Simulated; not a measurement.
# TiSi4Mo: properties of a relaxed candidate, part 2 of 3

The task, for TiSi4Mo: compute bands, density of states and charges, tighten the relaxation, test it by its phonons and see how the gap depends on the functional.

DFT PBE, scalar-relativistic, plane waves, PAW. Earlier steps stand in the parts before.

**3. Relaxing to 0.001 eV/Å, on the response runs' mesh and smearing**

Contents of input.yaml:

```yaml
crystal:
  lattice:
    - [0.0, 4.1433057864, 4.2810365695]
    - [2.3452328463, 0.0, 4.2810365695]
    - [2.3452328463, 4.1433057864, 0.0]
  atoms:
    - { symbol: Ti, position: [0.75, 0.75, 0.75] }
    - { symbol: Si, position: [0.8404706851, 0.1595293149, 0.8404706851] }
    - { symbol: Si, position: [0.1595293149, 0.8404706851, 0.1595293149] }
    - { symbol: Si, position: [0.0971518093, 0.4028481907, 0.0971518093] }
    - { symbol: Si, position: [0.4028481907, 0.0971518093, 0.4028481907] }
    - { symbol: Mo, position: [0.5, 0.5, 0.5] }
basis:
  ecutwfc: 420
kpoints:
  mp_grid: { grid: [10, 10, 10] }
hamiltonian:
  xc: pbe
scf:
  occupations: { method: fermi_dirac, width: 0.15 }
output:
  forces: true
  stress: true
  eigenvalues: true
relax:
  adjacent_minimum: "off"
  f_tol: 0.001
  max_steps: 60
  cell: { stress_tol: 0.01 }
```

The run is started by

```
> dft run input.yaml --threads 1 --pin off --max-ram 2560MiB --backend cpu --events-out ev --progress --plain --runs-dir out
```

What it wrote:

```text
Warning: RAYON_NUM_THREADS=1 ignored (pool sized by the plan → 1); use --threads N
band count auto-derived: 28 (N_el = 42.0; filled up to band 21; 27 by the electrons, moments and atoms)
Engine: dft, x86_64-unknown-linux-gnu
Pseudopotentials: kind: paw
Pseudopotential: Ti, paw, valence charge 12, recommended cutoff 420 eV (normal), Ti.paw
Pseudopotential: Si, paw, valence charge 4, recommended cutoff 420 eV (normal), Si.paw
Pseudopotential: Mo, paw, valence charge 14, recommended cutoff 420 eV (normal), Mo.paw
Functional definition: PBE
  parameter kappa = 0.804
  parameter beta = 0.06672455060314922
  exchange = pbe_x(kappa = kappa, mu = beta*pi^2/3)
  correlation = pbe_c(beta = beta)
Crystal: 6 atoms, lattice volume = 83.198 Å³
Basis set: ecut = 420 eV, 1617 PW (Γ), exchange–correlation on 80×72×64 points (8 copies of the dense FFT grid, shifted against one another)
Bands: 28, of which v1, the nominal top of the filled ones, is band 21 counted from 1 (20 counted from 0)
Symmetry: 4 space group operations
Space group: F222 (ITA 22), of the structure as read, at distance tolerance 4.4e-5 Å
k-points: 171 of 1000 (time reversal used)
Non-local potential: Ti, projectors of the file, l = 0: 3, l = 1: 2, l = 2: 3, l = 3: 1
Non-local potential: Si, projectors of the file, l = 0: 2, l = 1: 2, l = 2: 2
Non-local potential: Mo, projectors of the file, l = 0: 3, l = 1: 2, l = 2: 2, l = 3: 1
PAW form: soft (Blöchl's): semilocal exchange-correlation on the pseudo side does not see the compensation charge
PAW one-centre angular grid: Ti, 590 points (default); XC on 64 Gauss nodes
PAW one-centre angular grid: Si, 110 points (default); XC on 64 Gauss nodes
PAW one-centre angular grid: Mo, 590 points (default); XC on 64 Gauss nodes
Initial density: superposition of atomic densities (neutral atoms: chi_scale 0, normalization atom), corrected by the library's trained network
Initial wavefunctions: pseudopotential atomic-orbital guess
Functional: x = pbe(κ = 0.804, μ = 0.2195149727645171), c = pbe(β = 0.06672455060314922)
SCF iter   1: F=—  HF=-10002.047243 eV  |F-HF|=—  |Δ(HF+E_count)|=         —  Δρ=6.95e-3  dr2=4.96e-2  ethr=1.77e-3  ⟨swp⟩=6.0  Hψ=21790  notcnv=0
preconditioner: auto → Kerker (q_TF=auto, 2.435 Å⁻¹)  [metal: Δε(μ)=0.036 eV  Ē_g=6.917 eV  σ=0.150 eV  W_gap=0.06  n_scr=16 (ndim 8)  ℏωp=20.8 eV  f_vac=0.000  D(μ)=2.21/eV (n_scr^D=16)]
SCF iter   2: F=—  HF=-10002.043623 eV  |F-HF|=—  |Δ(HF+E_count)|=   3.62e-3  Δρ=3.42e-3  dr2=9.51e-3  ethr=1.18e-4  ⟨swp⟩=1.0  Hψ=6157  notcnv=0
SCF iter   3: F=—  HF=-10002.043167 eV  |F-HF|=—  |Δ(HF+E_count)|=   4.56e-4  Δρ=6.37e-4  dr2=3.00e-4  ethr=2.26e-5  ⟨swp⟩=2.1  Hψ=5668  notcnv=0
SCF iter   4: F=—  HF=-10002.043166 eV  |F-HF|=—  |Δ(HF+E_count)|=   7.04e-7  Δρ=9.06e-5  dr2=5.08e-6  ethr=7.15e-7  ⟨swp⟩=2.4  Hψ=6637  notcnv=0
SCF iter   5: F=—  HF=-10002.043160 eV  |F-HF|=—  |Δ(HF+E_count)|=   6.01e-6  Δρ=1.82e-5  dr2=2.05e-7  ethr=1.21e-8  ⟨swp⟩=2.4  Hψ=7818  notcnv=0
SCF iter   6: F=-10002.043160 eV  HF=-10002.043160 eV  |F-HF|=3.63e-9  |Δ(HF+E_count)|=   7.68e-9  Δρ=2.96e-6  dr2=8.50e-9  ethr=2.38e-10  ⟨swp⟩=5.6  Hψ=19572  notcnv=0
SCF 1 converged in 6 iterations: F = -10002.043160 eV  dr2 = 8.50e-9
relax step   1: F+E_penalty+E_count = -10002.04316009 eV  Δ(F+E_penalty+E_count) = +0.000e0 eV  max|allowed force component| = 4.760e-2 eV/Å  Δτ_max = 0.0000 Å  P = +0.207 GPa  Ω = 83.198 Å³  (6 SCF iters, dr2 threshold 1.00e-7 eV, accepted)
Crystal: 6 atoms, lattice volume = 83.227 Å³
Initial density: handed on by an earlier stage of this run
Initial wavefunctions: those handed on with the density
iter 1 solved again at ethr=4.06e-7 eV; its pass at ethr=3.10e-3 eV (dr2=1.70e-4 eV) is discarded
SCF iter   1: F=—  HF=-10002.043789 eV  |F-HF|=—  |Δ(HF+E_count)|=         —  Δρ=4.00e-4  dr2=2.06e-4  ethr=4.06e-7  ⟨swp⟩=2.0  Hψ=23344  notcnv=0
preconditioner: auto → Kerker (q_TF=auto, 2.434 Å⁻¹)  [metal: Δε(μ)=0.033 eV  Ē_g=6.931 eV  σ=0.150 eV  W_gap=0.06  n_scr=16 (ndim 8)  ℏωp=20.8 eV  f_vac=0.000  D(μ)=2.23/eV (n_scr^D=16)]
SCF iter   2: F=—  HF=-10002.043742 eV  |F-HF|=—  |Δ(HF+E_count)|=   4.73e-5  Δρ=2.21e-4  dr2=6.40e-5  ethr=4.06e-7  ⟨swp⟩=1.0  Hψ=4788  notcnv=0
SCF iter   3: F=—  HF=-10002.043721 eV  |F-HF|=—  |Δ(HF+E_count)|=   2.06e-5  Δρ=3.84e-5  dr2=1.90e-6  ethr=1.52e-7  ⟨swp⟩=2.6  Hψ=6940  notcnv=0
iter 4 did not close the SCF: its close was put off for the readings that it lacked (scf_convergence_deferred on its scf_iter line)
SCF iter   4: F=-10002.043721 eV  HF=-10002.043721 eV  |F-HF|=1.36e-8  |Δ(HF+E_count)|=   4.99e-7  Δρ=8.17e-6  dr2=4.14e-8  ethr=4.52e-9  ⟨swp⟩=2.1  Hψ=6625  notcnv=0
iter 5 did not close the SCF: its close was put off for the readings that it lacked (scf_convergence_deferred on its scf_iter line)
SCF iter   5: F=-10002.043721 eV  HF=-10002.043721 eV  |F-HF|=7.55e-10  |Δ(HF+E_count)|=   2.92e-9  Δρ=1.98e-6  dr2=2.33e-9  ethr=9.85e-11  ⟨swp⟩=2.0  Hψ=7557  notcnv=0
SCF iter   6: F=-10002.043721 eV  HF=-10002.043721 eV  |F-HF|=3.27e-11  |Δ(HF+E_count)|=  3.17e-10  Δρ=2.38e-7  dr2=5.41e-11  ethr=5.55e-12  ⟨swp⟩=1.0  Hψ=13600  notcnv=0
SCF 2 converged in 6 iterations: F = -10002.043721 eV  dr2 = 5.41e-11
relax step   2: F+E_penalty+E_count = -10002.04372071 eV  Δ(F+E_penalty+E_count) = -5.606e-4 eV  max|allowed force component| = 2.947e-2 eV/Å  Δτ_max = 0.0032 Å  P = +0.050 GPa  Ω = 83.227 Å³  energy of the carried Pulay correction = -5.972e-6 eV  (6 SCF iters, dr2 threshold 3.52e-7 eV, accepted)
Crystal: 6 atoms, lattice volume = 83.304 Å³
iter 1 solved again at ethr=6.96e-7 eV; its pass at ethr=3.10e-3 eV (dr2=2.92e-4 eV) is discarded
SCF iter   1: F=—  HF=-10002.043707 eV  |F-HF|=—  |Δ(HF+E_count)|=         —  Δρ=4.42e-4  dr2=2.91e-4  ethr=6.96e-7  ⟨swp⟩=2.0  Hψ=23355  notcnv=0
preconditioner: auto → Kerker (q_TF=auto, 2.434 Å⁻¹)  [metal: Δε(μ)=0.015 eV  Ē_g=6.926 eV  σ=0.150 eV  W_gap=0.03  n_scr=16 (ndim 8)  ℏωp=20.7 eV  f_vac=0.000  D(μ)=2.26/eV (n_scr^D=16)]
SCF iter   2: F=—  HF=-10002.043665 eV  |F-HF|=—  |Δ(HF+E_count)|=   4.13e-5  Δρ=2.32e-4  dr2=7.32e-5  ethr=6.92e-7  ⟨swp⟩=1.0  Hψ=4796  notcnv=0
SCF iter   3: F=—  HF=-10002.043640 eV  |F-HF|=—  |Δ(HF+E_count)|=   2.53e-5  Δρ=5.13e-5  dr2=4.10e-6  ethr=1.74e-7  ⟨swp⟩=2.4  Hψ=7006  notcnv=0
SCF iter   4: F=—  HF=-10002.043638 eV  |F-HF|=—  |Δ(HF+E_count)|=   1.66e-6  Δρ=9.34e-6  dr2=5.71e-8  ethr=9.76e-9  ⟨swp⟩=2.1  Hψ=6522  notcnv=0
iter 5 did not close the SCF: its close was put off for the readings that it lacked (scf_convergence_deferred on its scf_iter line)
SCF iter   5: F=-10002.043638 eV  HF=-10002.043638 eV  |F-HF|=4.93e-10  |Δ(HF+E_count)|=   1.02e-8  Δρ=1.67e-6  dr2=1.77e-9  ethr=1.36e-10  ⟨swp⟩=2.2  Hψ=7403  notcnv=0
SCF iter   6: F=-10002.043638 eV  HF=-10002.043638 eV  |F-HF|=3.27e-11  |Δ(HF+E_count)|=  1.69e-10  Δρ=2.30e-7  dr2=6.08e-11  ethr=4.22e-12  ⟨swp⟩=1.1  Hψ=13032  notcnv=0
SCF 3 converged in 6 iterations: F = -10002.043638 eV  dr2 = 6.08e-11
relax step   3: F+E_penalty+E_count = -10002.04363849 eV  Δ(F+E_penalty+E_count) = +8.223e-5 eV  max|allowed force component| = 2.580e-2 eV/Å  Δτ_max = 0.0064 Å  P = -0.180 GPa  Ω = 83.304 Å³  energy of the carried Pulay correction = -2.207e-5 eV  (6 SCF iters, dr2 threshold 5.43e-8 eV, rejected (line search))
Crystal: 6 atoms, lattice volume = 83.230 Å³
iter 1 solved again at ethr=2.14e-7 eV; its pass at ethr=3.10e-3 eV (dr2=8.98e-5 eV) is discarded
SCF iter   1: F=—  HF=-10002.043939 eV  |F-HF|=—  |Δ(HF+E_count)|=         —  Δρ=2.39e-4  dr2=8.87e-5  ethr=2.14e-7  ⟨swp⟩=2.0  Hψ=23361  notcnv=0
preconditioner: auto → Kerker (q_TF=auto, 2.434 Å⁻¹)  [metal: Δε(μ)=0.027 eV  Ē_g=6.933 eV  σ=0.150 eV  W_gap=0.05  n_scr=16 (ndim 8)  ℏωp=20.8 eV  f_vac=0.000  D(μ)=2.24/eV (n_scr^D=16)]
SCF iter   2: F=—  HF=-10002.043926 eV  |F-HF|=—  |Δ(HF+E_count)|=   1.31e-5  Δρ=1.24e-4  dr2=2.14e-5  ethr=2.11e-7  ⟨swp⟩=1.0  Hψ=4791  notcnv=0
SCF iter   3: F=—  HF=-10002.043922 eV  |F-HF|=—  |Δ(HF+E_count)|=   4.35e-6  Δρ=2.75e-5  dr2=1.22e-6  ethr=5.10e-8  ⟨swp⟩=2.1  Hψ=6903  notcnv=0
SCF iter   4: F=—  HF=-10002.043918 eV  |F-HF|=—  |Δ(HF+E_count)|=   3.42e-6  Δρ=4.53e-6  dr2=1.34e-8  ethr=2.91e-9  ⟨swp⟩=2.2  Hψ=6220  notcnv=0
SCF iter   5: F=—  HF=-10002.043918 eV  |F-HF|=—  |Δ(HF+E_count)|=   3.08e-9  Δρ=8.98e-7  dr2=5.30e-10  ethr=3.20e-11  ⟨swp⟩=2.1  Hψ=7386  notcnv=0
SCF iter   6: F=—  HF=-10002.043918 eV  |F-HF|=—  |Δ(HF+E_count)|=  4.91e-11  Δρ=1.34e-7  dr2=1.87e-11  ethr=1.26e-12  ⟨swp⟩=2.4  Hψ=7413  notcnv=0
SCF iter   7: F=-10002.043918 eV  HF=-10002.043918 eV  |F-HF|=1.82e-12  |Δ(HF+E_count)|=    0.00e0  Δρ=2.25e-8  dr2=3.46e-13  ethr=1.00e-12  ⟨swp⟩=5.0  Hψ=18043  notcnv=0
SCF 4 converged in 7 iterations: F = -10002.043918 eV  dr2 = 3.46e-13
relax step   4: F+E_penalty+E_count = -10002.04391843 eV  Δ(F+E_penalty+E_count) = -1.977e-4 eV  max|allowed force component| = 4.804e-3 eV/Å  Δτ_max = 0.0031 Å  P = +0.002 GPa  Ω = 83.230 Å³  energy of the carried Pulay correction = -6.615e-6 eV  (7 SCF iters, accepted)
Crystal: 6 atoms, lattice volume = 83.226 Å³
iter 1 solved again at ethr=8.03e-9 eV; its pass at ethr=3.10e-3 eV (dr2=3.37e-6 eV) is discarded
SCF iter   1: F=—  HF=-10002.043931 eV  |F-HF|=—  |Δ(HF+E_count)|=         —  Δρ=4.76e-5  dr2=3.48e-6  ethr=8.03e-9  ⟨swp⟩=3.0  Hψ=23351  notcnv=0
preconditioner: auto → Kerker (q_TF=auto, 2.434 Å⁻¹)  [metal: Δε(μ)=0.024 eV  Ē_g=6.932 eV  σ=0.150 eV  W_gap=0.04  n_scr=16 (ndim 8)  ℏωp=20.8 eV  f_vac=0.000  D(μ)=2.24/eV (n_scr^D=16)]
SCF iter   2: F=—  HF=-10002.043924 eV  |F-HF|=—  |Δ(HF+E_count)|=   6.75e-6  Δρ=2.53e-5  dr2=9.87e-7  ethr=8.03e-9  ⟨swp⟩=1.0  Hψ=4794  notcnv=0
SCF iter   3: F=—  HF=-10002.043924 eV  |F-HF|=—  |Δ(HF+E_count)|=   2.56e-7  Δρ=4.64e-6  dr2=3.15e-8  ethr=2.35e-9  ⟨swp⟩=2.5  Hψ=6952  notcnv=0
iter 4 did not close the SCF: its close was put off for the readings that it lacked (scf_convergence_deferred on its scf_iter line)
SCF iter   4: F=-10002.043924 eV  HF=-10002.043924 eV  |F-HF|=4.29e-10  |Δ(HF+E_count)|=   7.61e-9  Δρ=1.10e-6  dr2=8.88e-10  ethr=7.49e-11  ⟨swp⟩=2.1  Hψ=6573  notcnv=0
iter 5 did not close the SCF: its close was put off for the readings that it lacked (scf_convergence_deferred on its scf_iter line)
SCF iter   5: F=-10002.043924 eV  HF=-10002.043924 eV  |F-HF|=1.09e-11  |Δ(HF+E_count)|=  1.09e-10  Δρ=1.90e-7  dr2=2.40e-11  ethr=2.11e-12  ⟨swp⟩=2.2  Hψ=7247  notcnv=0
SCF iter   6: F=-10002.043924 eV  HF=-10002.043924 eV  |F-HF|=0.00e0  |Δ(HF+E_count)|=  3.64e-12  Δρ=3.39e-8  dr2=1.13e-12  ethr=1.00e-12  ⟨swp⟩=2.0  Hψ=12079  notcnv=0
SCF 5 converged in 6 iterations: F = -10002.043924 eV  dr2 = 1.13e-12
relax step   5: F+E_penalty+E_count = -10002.04392371 eV  Δ(F+E_penalty+E_count) = -5.271e-6 eV  max|allowed force component| = 3.181e-5 eV/Å  Δτ_max = 0.0006 Å  P = +0.001 GPa  Ω = 83.226 Å³  energy of the carried Pulay correction = -5.811e-6 eV  (6 SCF iters, dr2 threshold 1.44e-9 eV, accepted)
Initial wavefunctions: pseudopotential atomic-orbital guess (no wavefunctions were taken with the density)
iter 1 solved again at ethr=2.49e-7 eV; its pass at ethr=3.10e-3 eV (dr2=1.05e-4 eV) is discarded
SCF iter   1: F=—  HF=-10002.043929 eV  |F-HF|=—  |Δ(HF+E_count)|=         —  Δρ=2.60e-6  dr2=7.67e-10  ethr=2.49e-7  ⟨swp⟩=3.0  Hψ=33788  notcnv=0
eigensolver tolerance schedule: the retry pair's looser diagonalisation over-reported the residual by 136482.17 of it (diagonalisation noise at an unbounded share of the residual, at the tolerance the schedule requests for it); recorded, not acted on — ethr = c·dr2/N_el stays at c = 1.0e-1
preconditioner: auto → Kerker (q_TF=auto, 2.434 Å⁻¹)  [metal: Δε(μ)=0.025 eV  Ē_g=6.932 eV  σ=0.150 eV  W_gap=0.04  n_scr=16 (ndim 8)  ℏωp=20.8 eV  f_vac=0.000  D(μ)=2.24/eV (n_scr^D=16)]
SCF iter   2: F=—  HF=-10002.043924 eV  |F-HF|=—  |Δ(HF+E_count)|=   4.85e-6  Δρ=1.33e-6  dr2=1.76e-10  ethr=1.83e-12  ⟨swp⟩=3.2  Hψ=11850  notcnv=0
SCF iter   3: F=—  HF=-10002.043924 eV  |F-HF|=—  |Δ(HF+E_count)|=  5.18e-10  Δρ=2.62e-7  dr2=1.18e-11  ethr=1.00e-12  ⟨swp⟩=2.1  Hψ=8317  notcnv=0
iter 4 did not close the SCF: its close was put off for the readings that it lacked (scf_convergence_deferred on its scf_iter line)
SCF iter   4: F=-10002.043924 eV  HF=-10002.043924 eV  |F-HF|=0.00e0  |Δ(HF+E_count)|=  2.18e-11  Δρ=5.10e-8  dr2=6.98e-13  ethr=1.00e-12  ⟨swp⟩=1.0  Hψ=4788  notcnv=0
iter 5 did not close the SCF: its close was put off for the readings that it lacked (scf_convergence_deferred on its scf_iter line)
SCF iter   5: F=-10002.043924 eV  HF=-10002.043924 eV  |F-HF|=1.82e-12  |Δ(HF+E_count)|=  3.64e-12  Δρ=8.76e-9  dr2=3.67e-14  ethr=1.00e-12  ⟨swp⟩=1.0  Hψ=4788  notcnv=0
iter 6 did not close the SCF: its close was put off for the readings that it lacked (scf_convergence_deferred on its scf_iter line)
SCF iter   6: F=-10002.043924 eV  HF=-10002.043924 eV  |F-HF|=3.64e-12  |Δ(HF+E_count)|=  3.64e-12  Δρ=2.07e-9  dr2=2.67e-15  ethr=1.00e-12  ⟨swp⟩=1.0  Hψ=4788  notcnv=0
iter 7 did not close the SCF: its close was put off for the readings that it lacked (scf_convergence_deferred on its scf_iter line)
SCF iter   7: F=-10002.043924 eV  HF=-10002.043924 eV  |F-HF|=3.64e-12  |Δ(HF+E_count)|=    0.00e0  Δρ=6.77e-10  dr2=3.57e-16  ethr=1.00e-12  ⟨swp⟩=1.0  Hψ=4788  notcnv=0
SCF iter   8: F=-10002.043924 eV  HF=-10002.043924 eV  |F-HF|=1.82e-12  |Δ(HF+E_count)|=  3.64e-12  Δρ=2.35e-10  dr2=3.76e-17  ethr=1.00e-12  ⟨swp⟩=1.0  Hψ=10278  notcnv=0
SCF 6 converged in 8 iterations: F = -10002.043924 eV  dr2 = 3.76e-17
relax step   6: F+E_penalty+E_count = -10002.04392438 eV  Δ(F+E_penalty+E_count) = -6.777e-7 eV  max|allowed force component| = 4.116e-5 eV/Å  Δτ_max = 0.0000 Å  P = +0.001 GPa  Ω = 83.226 Å³  stress off target by 3.21e-3 GPa  SCF on the basis re-selected at this cell (its energy is not comparable with the rows above)  (8 SCF iters)
basis re-selected at this cell: Δ(F+E_penalty+E_count) = -6.777e-7 eV, ΔP = +0.000 GPa vs the last step (what re-selecting the basis moved, of the pressure what is left beyond the Pulay correction that the steps carried, after the strain that the cell walked since its last selection, with what the two solves' SCF thresholds leave and, on support functions, any second-order correction that the steps lacked; it is no measure of the basis error at this ecutwfc). This SCF's stress stands 3.21e-3 GPa from its target on what of the cell is left free (relax.cell.stress_tol is 1.00e-2 GPa) and its largest allowed force component is 4.12e-5 eV/Å (relax.f_tol is 1.00e-3 eV/Å): within both
SCF converged after 8 iterations
Free energy (F): -10002.043924 eV
Harris-Foulkes:  -10002.043924 eV  (|F-HF|=1.82e-12)
Internal energy: -10001.877622 eV  (E = F + TS)
E sigma→0 (E₀):  -10001.960773 eV
Entropy (-TS):   -0.166302 eV (-27.717 meV/atom)
Fermi energy:    14.312728 eV
--- Per-component energies (eV) ---
  E_band       = -165.126531
  E_kinetic    = 889.523076
  E_local      = -2180.591404  (includes V_loc(G=0)·N_el)
  E_nonlocal   = 251.424538
  E_hartree    = 874.093639
  E_xc         = -509.456750
  E_vxc        = -548.559797  (∫ρ·V_xc dr)
  E_paw        = -6299.974024  (= ΣΔE_a)
  E_vpaw       = -325.110414  (= ΣTr[D̂ρ^β])
  E_aug_tail   = 0.000191  (compensation charges beyond the density's cutoff)
  E_ewald      = -3026.896889
  E_smearing   = -0.166302  (= −TS)
  E_closure    = 0.000000  (closes the sum)
  Σ components = -10002.043924   (vs F -10002.043924, Δ=0.00e0)
--- Forces (eV/Å), atoms counted from 1 ---
  atom   1  Ti     0.00000000     0.00000000    -0.00000000
  atom   2  Si     0.00000000    -0.00001755    -0.00000000
  atom   3  Si    -0.00000000     0.00001755     0.00000000
  atom   4  Si     0.00000000     0.00004116    -0.00000000
  atom   5  Si    -0.00000000    -0.00004116     0.00000000
  atom   6  Mo    -0.00000000     0.00000000     0.00000000
  max |Σ_I F_I| component: 4.86e-17 eV/Å
--- Stress (GPa, compression-positive) ---
        0.000654       0.000000       0.000000
        0.000000       0.003212       0.000000
        0.000000       0.000000       0.000167
  P = ⅓ Tr σ = 0.0013 GPa (0.013 kbar)
--- Band table (eV; the first three rows and the last of 171) ---
  k-point 0: bands = ["-46.5629", "-42.2086", "-20.7494", "-20.7064", "-20.6931", "-18.5789", "-18.5768", "-18.4799", "1.0837", "6.7219", "7.8819", "8.1482", "8.1874", "9.7408", "9.8824", "10.9772", "11.3141", "11.4576", "11.7822", "12.4254", "12.5509", "15.4640", "17.0238", "17.0257", "17.1880", "17.2366", "17.5880", "17.6290"]
  k-point 1: bands = ["-46.5629", "-42.2086", "-20.7495", "-20.7066", "-20.6938", "-18.5791", "-18.5770", "-18.4804", "1.1948", "6.6236", "7.3046", "8.0305", "8.5711", "9.8939", "10.1055", "10.8161", "11.3467", "11.6359", "11.7401", "12.4049", "12.4726", "15.3565", "16.7708", "16.8949", "17.1477", "17.2707", "17.4166", "17.5874"]
  k-point 2: bands = ["-46.5628", "-42.2085", "-20.7499", "-20.7070", "-20.6954", "-18.5797", "-18.5775", "-18.4817", "1.5207", "6.3255", "6.5506", "7.9717", "8.7164", "9.8395", "10.4593", "10.7849", "11.5411", "11.6588", "12.0600", "12.3863", "12.5701", "15.0594", "16.3772", "16.5685", "16.7300", "16.8809", "17.4126", "17.8493"]
  k-point 170: bands = ["-46.5627", "-42.2085", "-20.7521", "-20.7050", "-20.6953", "-18.5844", "-18.5797", "-18.4797", "2.9425", "3.0756", "8.5400", "8.5430", "8.7692", "8.8258", "10.2133", "10.5504", "11.4571", "12.2196", "12.4645", "12.6816", "13.7683", "14.0956", "16.9396", "16.9629", "17.1587", "17.2238", "17.2855", "17.4183"]
--- Relaxed structure (5 steps of the walk, 4 accepted, 1 SCFs on fresh bases) ---
  F+E_penalty+E_count = -10002.04392438 eV   max|allowed force component| = 4.116e-5 eV/Å   (the final SCF, on the basis selected at the relaxed cell)
  cell:  # Å, volume = 83.2259 Å³
    - [0.0, 4.1361224086511355, 4.285459568468804]
    - [2.347672396998671, 0.0, 4.285459568468804]
    - [2.347672396998671, 4.1361224086511355, 0.0]
  atoms:
    - { symbol: Ti, position: [0.7500000000000001, 0.7500000000000001, 0.7500000000000001] }
    - { symbol: Si, position: [0.8396801591908665, 0.16031984080913375, 0.8396801591908661] }
    - { symbol: Si, position: [0.16031984080913392, 0.8396801591908662, 0.16031984080913364] }
    - { symbol: Si, position: [0.09639256431213516, 0.40360743568786495, 0.09639256431213505] }
    - { symbol: Si, position: [0.40360743568786506, 0.09639256431213505, 0.4036074356878649] }
    - { symbol: Mo, position: [0.5000000000000001, 0.5000000000000001, 0.4999999999999999] }
```

Wall time 8.5 min (1 thread of Intel Xeon at 2.50GHz (Skylake/Cascade Lake), shared host); peak memory 0.65 GiB.

Step by step:

| step | E - E(step 1) (eV/cell) | largest force component (eV/Å) | pressure (GPa) | volume (Å³) |
| --- | --- | --- | --- | --- |
| 1 | 0.0000 | 0.0476 | 0.21 | 83.20 |
| 2 | -0.0006 | 0.0295 | 0.05 | 83.23 |
| 3 | -0.0005 | 0.0258 | -0.18 | 83.30 |
| 4 | -0.0008 | 0.0048 | 0.00 | 83.23 |
| 5 | -0.0008 | 0.0000 | 0.00 | 83.23 |
| 6 | -0.0008 | 0.0000 | 0.00 | 83.23 |

Step 1 is the start. Step 6 repeats the geometry before it on a plane-wave basis chosen anew for that cell, so its energy need not be comparable with the rows above. Step 3 was tried and not accepted.

Lengths and angles in the start's conventional setting:

|  | before | after | change |
| --- | --- | --- | --- |
| a (Å) | 4.690 | 4.695 | +0.1 % |
| b (Å) | 8.287 | 8.272 | -0.2 % |
| c (Å) | 8.562 | 8.571 | +0.1 % |
| volume (Å³/atom) | 13.87 | 13.87 | 0.0 % |
| shortest distance (Å) | 2.495 | 2.500 | +0.2 % |
| space group (0.01 Å) | F222 | F222 | same |

Forces and stress were held to the start's 4 operations: a distortion of lower symmetry was not tested.

[end of part 2 of 3]
